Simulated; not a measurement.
**BGePH (quartet): correlated methods under varied settings**

What do other methods and options give for BGePH (quartet) at this geometry, and how long do they take?

Computed with an electronic-structure code, Gaussian basis. Level: the settings change from run to run.

28 further runs of the same task are left out: 11 that didn't finish, 17 set aside as unsound or not needed. Runs told in other sessions of the task aren't counted.

## Step 1: What is computed

The geometry is a PBE0/def2-TZVP stationary point (not a proven minimum) of the parent state, kept for this charge and spin. No spin-orbit coupling is included. The filled d shell of Ge may be among the frozen orbitals whatever the setting's name suggests.

4 atoms, charge 0, spin multiplicity 4.

Atoms are counted from 1 here; the program's logs count them from 0.

Bond lengths: B1–Ge2 1.915 Å, B1–H4 1.182 Å, Ge2–P3 2.037 Å. Angles: Ge2–B1–H4 148.7°, B1–Ge2–P3 165.4°.

Geometry (Å):

```xyz
4
BGeHP
B     0.0000   -0.2440    1.1731
Ge    0.0000    0.1059   -0.7096
P     0.0000   -0.0382   -2.7419
H     0.0000    0.1763    2.2783
```

## Step 2: CCSD/STO-3G

Input file in.yaml:

```yaml
crystal:
  periodic: [false, false, false]
  atoms:
    - {symbol: B, position_ang: [0.000018, -0.243966, 1.173147]}
    - {symbol: Ge, position_ang: [0.000018, 0.105928, -0.709609]}
    - {symbol: P, position_ang: [0.000010, -0.038223, -2.741853]}
    - {symbol: H, position_ang: [-0.000047, 0.176261, 2.278315]}
basis:
  gaussian: {orbitals: STO-3G}
magnetization: {spin_polarized: false, initial_magnetization: 3}
hamiltonian: {xc: {name: PBE}}
correlation: {method: ccsd, electrons: all, diis_vectors: 12}
scf: {lower_state_search: off}
```

On the command line:

```sh
$ dft run in.yaml --threads 1 --pin off --events-out ev --progress --plain --max-ram 2393MiB
```

Output:

```text
Functional definition: PBE
  name "PBE"
  cite "Perdew, Burke & Ernzerhof, Phys. Rev. Lett. 77, 3865 (1996) doi:10.1103/PhysRevLett.77.3865"
  parent pbe
  parameter kappa = 0.804
  parameter beta = 0.06672455060314922
  exchange = pbe_x(kappa = kappa, mu = beta*pi^2/3)
  correlation = pbe_c(beta = beta)
these checks for a lower state are left out or cut short: stability, starts, cluster_reference, orbital_swaps, neighbouring_geometries, increment
347 factors; integrals over basis functions are off by at most 2.7e-5 eV
mean field evaluation 1: about -65010.6148 eV, gradient 4.6e2 eV
mean field evaluation 2: about -65010.5966 eV, gradient 4.6e2 eV
mean field evaluation 4: about -64395.0977 eV, gradient 3.3e2 eV
mean field evaluation 8: about -65590.0724 eV, gradient 7.6e1 eV
mean field evaluation 16: about -65712.8684 eV, gradient 6.9e-2 eV
mean field evaluation 32: about -65712.8218 eV, gradient 1.0e-4 eV
mean field -65712.82179460 eV, -2414.9016592010 hartree, gradient 1.7e-6 eV, S^2 3.750000; 0 other end points of the search recorded, 0 dependent functions left out
reference -65669.59564367 eV, -2413.3131274542 hartree; 28, 25 occupied and 5, 8 virtual orbitals, 347 factors
second order -4.49224779 eV of doubles, -2.34219382 eV of singles
cycle   1  -5.32700173 eV  change    9.2e-1 eV  update   1.8e-1
cycle   2  -6.01997692 eV  change   -6.9e-1 eV  update   9.6e-2
cycle   3  -6.28353045 eV  change   -2.6e-1 eV  update   3.7e-2
cycle   4  -6.37708075 eV  change   -9.4e-2 eV  update   1.9e-2
cycle   5  -6.41430611 eV  change   -3.7e-2 eV  update   1.1e-2
cycle   6  -6.40688580 eV  change    7.4e-3 eV  update   6.8e-3
cycle   7  -6.41467940 eV  change   -7.8e-3 eV  update   3.7e-3
cycle   8  -6.41643929 eV  change   -1.8e-3 eV  update   1.8e-3
cycle   9  -6.41553126 eV  change    9.1e-4 eV  update   1.0e-3
cycle  10  -6.41592061 eV  change   -3.9e-4 eV  update   6.4e-4
cycle  11  -6.41654449 eV  change   -6.2e-4 eV  update   3.7e-4
cycle  12  -6.41641255 eV  change    1.3e-4 eV  update   1.8e-4
cycle  13  -6.41642212 eV  change   -9.6e-6 eV  update   8.7e-5
cycle  14  -6.41649465 eV  change   -7.3e-5 eV  update   4.6e-5
cycle  15  -6.41649505 eV  change   -4.0e-7 eV  update   2.4e-5
WARN: these amplitudes may be one of several solutions (largest doubles amplitude 0.14, level shift 1.25 eV)
Total energy: -65676.01213872 eV, -2413.5489292981 hartree
Checks for a lower state left out: stability, starts, cluster_reference, orbital_swaps, neighbouring_geometries, increment
```

Run time: 4.1 s. Hardware: 1 thread of Arm Neoverse V1, shared host.

From the report: correlation -6.4165 eV; T1 0.035; largest double amplitude 0.14. The orbitals are Kohn-Sham ones, so correlation energy and T1 don't compare with those on Hartree-Fock orbitals. The report flags that the cluster equations may have other roots.

## Step 3: CCSD/def2-SVP

Input file in.yaml:

```yaml
crystal:
  periodic: [false, false, false]
  atoms:
    - {symbol: B, position_ang: [0.000018, -0.243966, 1.173147]}
    - {symbol: Ge, position_ang: [0.000018, 0.105928, -0.709609]}
    - {symbol: P, position_ang: [0.000010, -0.038223, -2.741853]}
    - {symbol: H, position_ang: [-0.000047, 0.176261, 2.278315]}
basis:
  gaussian: {orbitals: def2-SVP, point_charges: [{charge: 1.00, position_ang: [3.108, 0.209, 0.016]}]}
magnetization: {spin_polarized: true, initial_magnetization: 3}
hamiltonian: {xc: {name: PBE0}}
correlation: {method: ccsd, electrons: outside_noble_gas}
output: {forces: true}
```

Launched as before.

Output:

```text
Functional definition: PBE0
  name "PBE0"
  cite "Adamo & Barone, J. Chem. Phys. 110, 6158 (1999) doi:10.1063/1.478522"
  cite "Perdew, Burke & Ernzerhof, Phys. Rev. Lett. 77, 3865 (1996) doi:10.1103/PhysRevLett.77.3865"
  parent pbe
  parameter a = 0.25
  parameter kappa = 0.804
  parameter beta = 0.06672455060314922
  exchange = (1 - a)*pbe_x(kappa = kappa, mu = beta*pi^2/3) + a*exact_x
  correlation = pbe_c(beta = beta)
671 factors; integrals over basis functions are off by at most 8.2e-4 eV
mean field evaluation 1: about -66469.6138 eV, gradient 2.1e1 eV
mean field evaluation 2: about -66469.6428 eV, gradient 2.1e1 eV
mean field evaluation 4: about -66472.9400 eV, gradient 5.7e0 eV
mean field evaluation 8: about -66473.1706 eV, gradient 3.8e-1 eV
mean field evaluation 16: about -66473.1729 eV, gradient 1.4e-3 eV
mean field evaluation 32: about -66473.1729 eV, gradient 3.0e-6 eV
mean field -66473.17285224 eV, -2442.8440451850 hartree, gradient 3.0e-6 eV, S^2 3.789627; 2 other end points of the search recorded, 0 dependent functions left out
20 core orbitals not correlated: weight in the atoms' cores, before any rotation towards them, 0.998 or more for the frozen orbitals, at most 0.001 for the correlated occupied ones
reference -66418.61360280 eV, -2440.8390297496 hartree; 8, 5 occupied and 41, 44 virtual orbitals, 671 factors
second order -6.46223691 eV of doubles, -0.25947825 eV of singles
cycle   1  -7.05058064 eV  change   -3.3e-1 eV  update   9.6e-2
cycle   2  -7.29257890 eV  change   -2.4e-1 eV  update   3.5e-2
cycle   3  -7.37752721 eV  change   -8.5e-2 eV  update   1.7e-2
cycle   4  -7.38211357 eV  change   -4.6e-3 eV  update   6.8e-3
cycle   5  -7.38170624 eV  change    4.1e-4 eV  update   4.0e-3
cycle   6  -7.38107528 eV  change    6.3e-4 eV  update   1.8e-3
cycle   7  -7.38107316 eV  change    2.1e-6 eV  update   8.8e-4
cycle   8  -7.38131360 eV  change   -2.4e-4 eV  update   5.1e-4
cycle   9  -7.38129892 eV  change    1.5e-5 eV  update   2.8e-4
cycle  10  -7.38126299 eV  change    3.6e-5 eV  update   1.5e-4
cycle  11  -7.38131149 eV  change   -4.8e-5 eV  update   9.6e-5
cycle  12  -7.38130324 eV  change    8.3e-6 eV  update   6.4e-5
cycle  13  -7.38132921 eV  change   -2.6e-5 eV  update   4.9e-5
cycle  14  -7.38131626 eV  change    1.3e-5 eV  update   3.9e-5
cycle  15  -7.38130664 eV  change    9.6e-6 eV  update   3.1e-5
cycle  16  -7.38130893 eV  change   -2.3e-6 eV  update   2.6e-5
cycle  17  -7.38130914 eV  change   -2.1e-7 eV  update   2.2e-5
cycle  18  -7.38131141 eV  change   -2.3e-6 eV  update   1.6e-5
cycle  19  -7.38131249 eV  change   -1.1e-6 eV  update   1.1e-5
cycle  20  -7.38130949 eV  change    3.0e-6 eV  update   6.2e-6
cycle  21  -7.38131027 eV  change   -7.8e-7 eV  update   3.2e-6
cycle  22  -7.38131050 eV  change   -2.3e-7 eV  update   1.6e-6
cycle  23  -7.38131043 eV  change    7.2e-8 eV  update   8.5e-7
cycle  24  -7.38131070 eV  change   -2.7e-7 eV  update   4.4e-7
cycle  25  -7.38131056 eV  change    1.4e-7 eV  update   2.3e-7
cycle  26  -7.38131046 eV  change    9.4e-8 eV  update   1.3e-7
the calculation of the forces begins
Total energy: -66425.99491326 eV, -2441.1102879059 hartree
Atom 0 at     0.000018    -0.243966     1.173147 Å, force     0.185842     0.166417    -0.734727 eV/Å
Atom 1 at     0.000018     0.105928    -0.709609 Å, force     0.490285     0.262316     4.414372 eV/Å
Atom 2 at     0.000010    -0.038223    -2.741853 Å, force     0.004396    -0.341587    -3.959800 eV/Å
Atom 3 at    -0.000047     0.176261     2.278315 Å, force     0.022364    -0.043214     0.313053 eV/Å
Dipole moment:    -0.519003     0.031106    -0.313152 e Å
```

It took 21 s on 1 thread of Arm Neoverse V1, shared host.

From the report: ⟨S²⟩ of the determinant 3.790 (pure quartet: 3.75); correlation -7.3813 eV; T1 0.014; largest double amplitude 0.07. The orbitals are Kohn-Sham ones, so correlation energy and T1 don't compare with those on Hartree-Fock orbitals.

## Step 4: MRCISD+Q(11,7)/STO-3G

Input file in.yaml:

```yaml
crystal:
  periodic: [false, false, false]
  atoms:
    - {symbol: B, position_ang: [0.000018, -0.243966, 1.173147]}
    - {symbol: Ge, position_ang: [0.000018, 0.105928, -0.709609]}
    - {symbol: P, position_ang: [0.000010, -0.038223, -2.741853]}
    - {symbol: H, position_ang: [-0.000047, 0.176261, 2.278315]}
basis:
  gaussian: {orbitals: STO-3G}
magnetization: {spin_polarized: false, initial_magnetization: 3}
correlation: {method: fic_mrcisd_q, electrons: outside_noble_gas, active_space: {window: {electrons: 11, orbitals: 7}}}
scf: {lower_state_search: off}
```

Launched as before.

Output:

```text
Functional definition: HF
  name "HF"
  cite "Fock, Z. Phys. 61, 126 (1930) doi:10.1007/BF01340294"
  parent pbe
  exchange = exact_x
  correlation = 0
these checks for a lower state are left out or cut short: stability, starts, cluster_reference, orbital_swaps, neighbouring_geometries, increment
347 factors; integrals over basis functions are off by at most 2.7e-5 eV
mean field evaluation 1: about -65670.8505 eV, gradient 1.2e1 eV
mean field evaluation 2: about -65670.8635 eV, gradient 1.2e1 eV
mean field evaluation 4: about -65671.7457 eV, gradient 4.5e0 eV
mean field evaluation 8: about -65671.8997 eV, gradient 6.0e-1 eV
mean field evaluation 16: about -65672.1323 eV, gradient 1.1e-2 eV
mean field -65672.13232404 eV, -2413.4063487385 hartree, gradient 2.4e-6 eV, S^2 3.750000; 0 other end points of the search recorded, 0 dependent functions left out
reference -65672.13232404 eV, -2413.4063487385 hartree; 28, 25 occupied and 5, 8 virtual orbitals, 347 factors
state -65672.14003891 eV, -2413.4066322547 hartree
contracted CI cycle   1: correlation 0.00000000 eV, 0.0000000000 hartree, residual 9.93e0 eV
contracted CI cycle   2: correlation -2.90305937 eV, -0.1066854642 hartree, residual 2.59e0 eV
contracted CI cycle   3: correlation -3.18220304 eV, -0.1169438046 hartree, residual 1.21e0 eV
contracted CI cycle   4: correlation -3.25307012 eV, -0.1195481218 hartree, residual 6.05e-1 eV
contracted CI cycle   5: correlation -3.26803044 eV, -0.1200979033 hartree, residual 2.77e-1 eV
contracted CI cycle   6: correlation -3.27101411 eV, -0.1202075512 hartree, residual 1.32e-1 eV
contracted CI cycle   7: correlation -3.27167626 eV, -0.1202318849 hartree, residual 6.45e-2 eV
contracted CI cycle   8: correlation -3.27182836 eV, -0.1202374744 hartree, residual 3.04e-2 eV
contracted CI cycle   9: correlation -3.27185858 eV, -0.1202385852 hartree, residual 1.26e-2 eV
contracted CI cycle  10: correlation -3.27186376 eV, -0.1202387753 hartree, residual 4.94e-3 eV
contracted CI cycle  11: correlation -3.27186460 eV, -0.1202388064 hartree, residual 2.45e-3 eV
contracted CI cycle  12: correlation -3.27186480 eV, -0.1202388136 hartree, residual 1.20e-3 eV
state -65672.14003891 eV, -2413.4066322547 hartree; corrected -65675.99806271 eV, -2413.5484120142 hartree
WARN: 2 active orbitals are nearly empty or full. The corrections depend on them more than the energy does, and are more stable in an active space without them
Total energy: -65675.99806271 eV, -2413.5484120142 hartree
Checks for a lower state left out: stability, starts, cluster_reference, orbital_swaps, neighbouring_geometries, increment
```

It took 1.5 s on 1 thread of Arm Neoverse V1, shared host.

From the report: 35 determinants; active occupations 2.00, 2.00, 2.00, 2.00, 1.00, 1.00, 1.00. The report marks this result as in doubt.

[end of part 1 of 2]
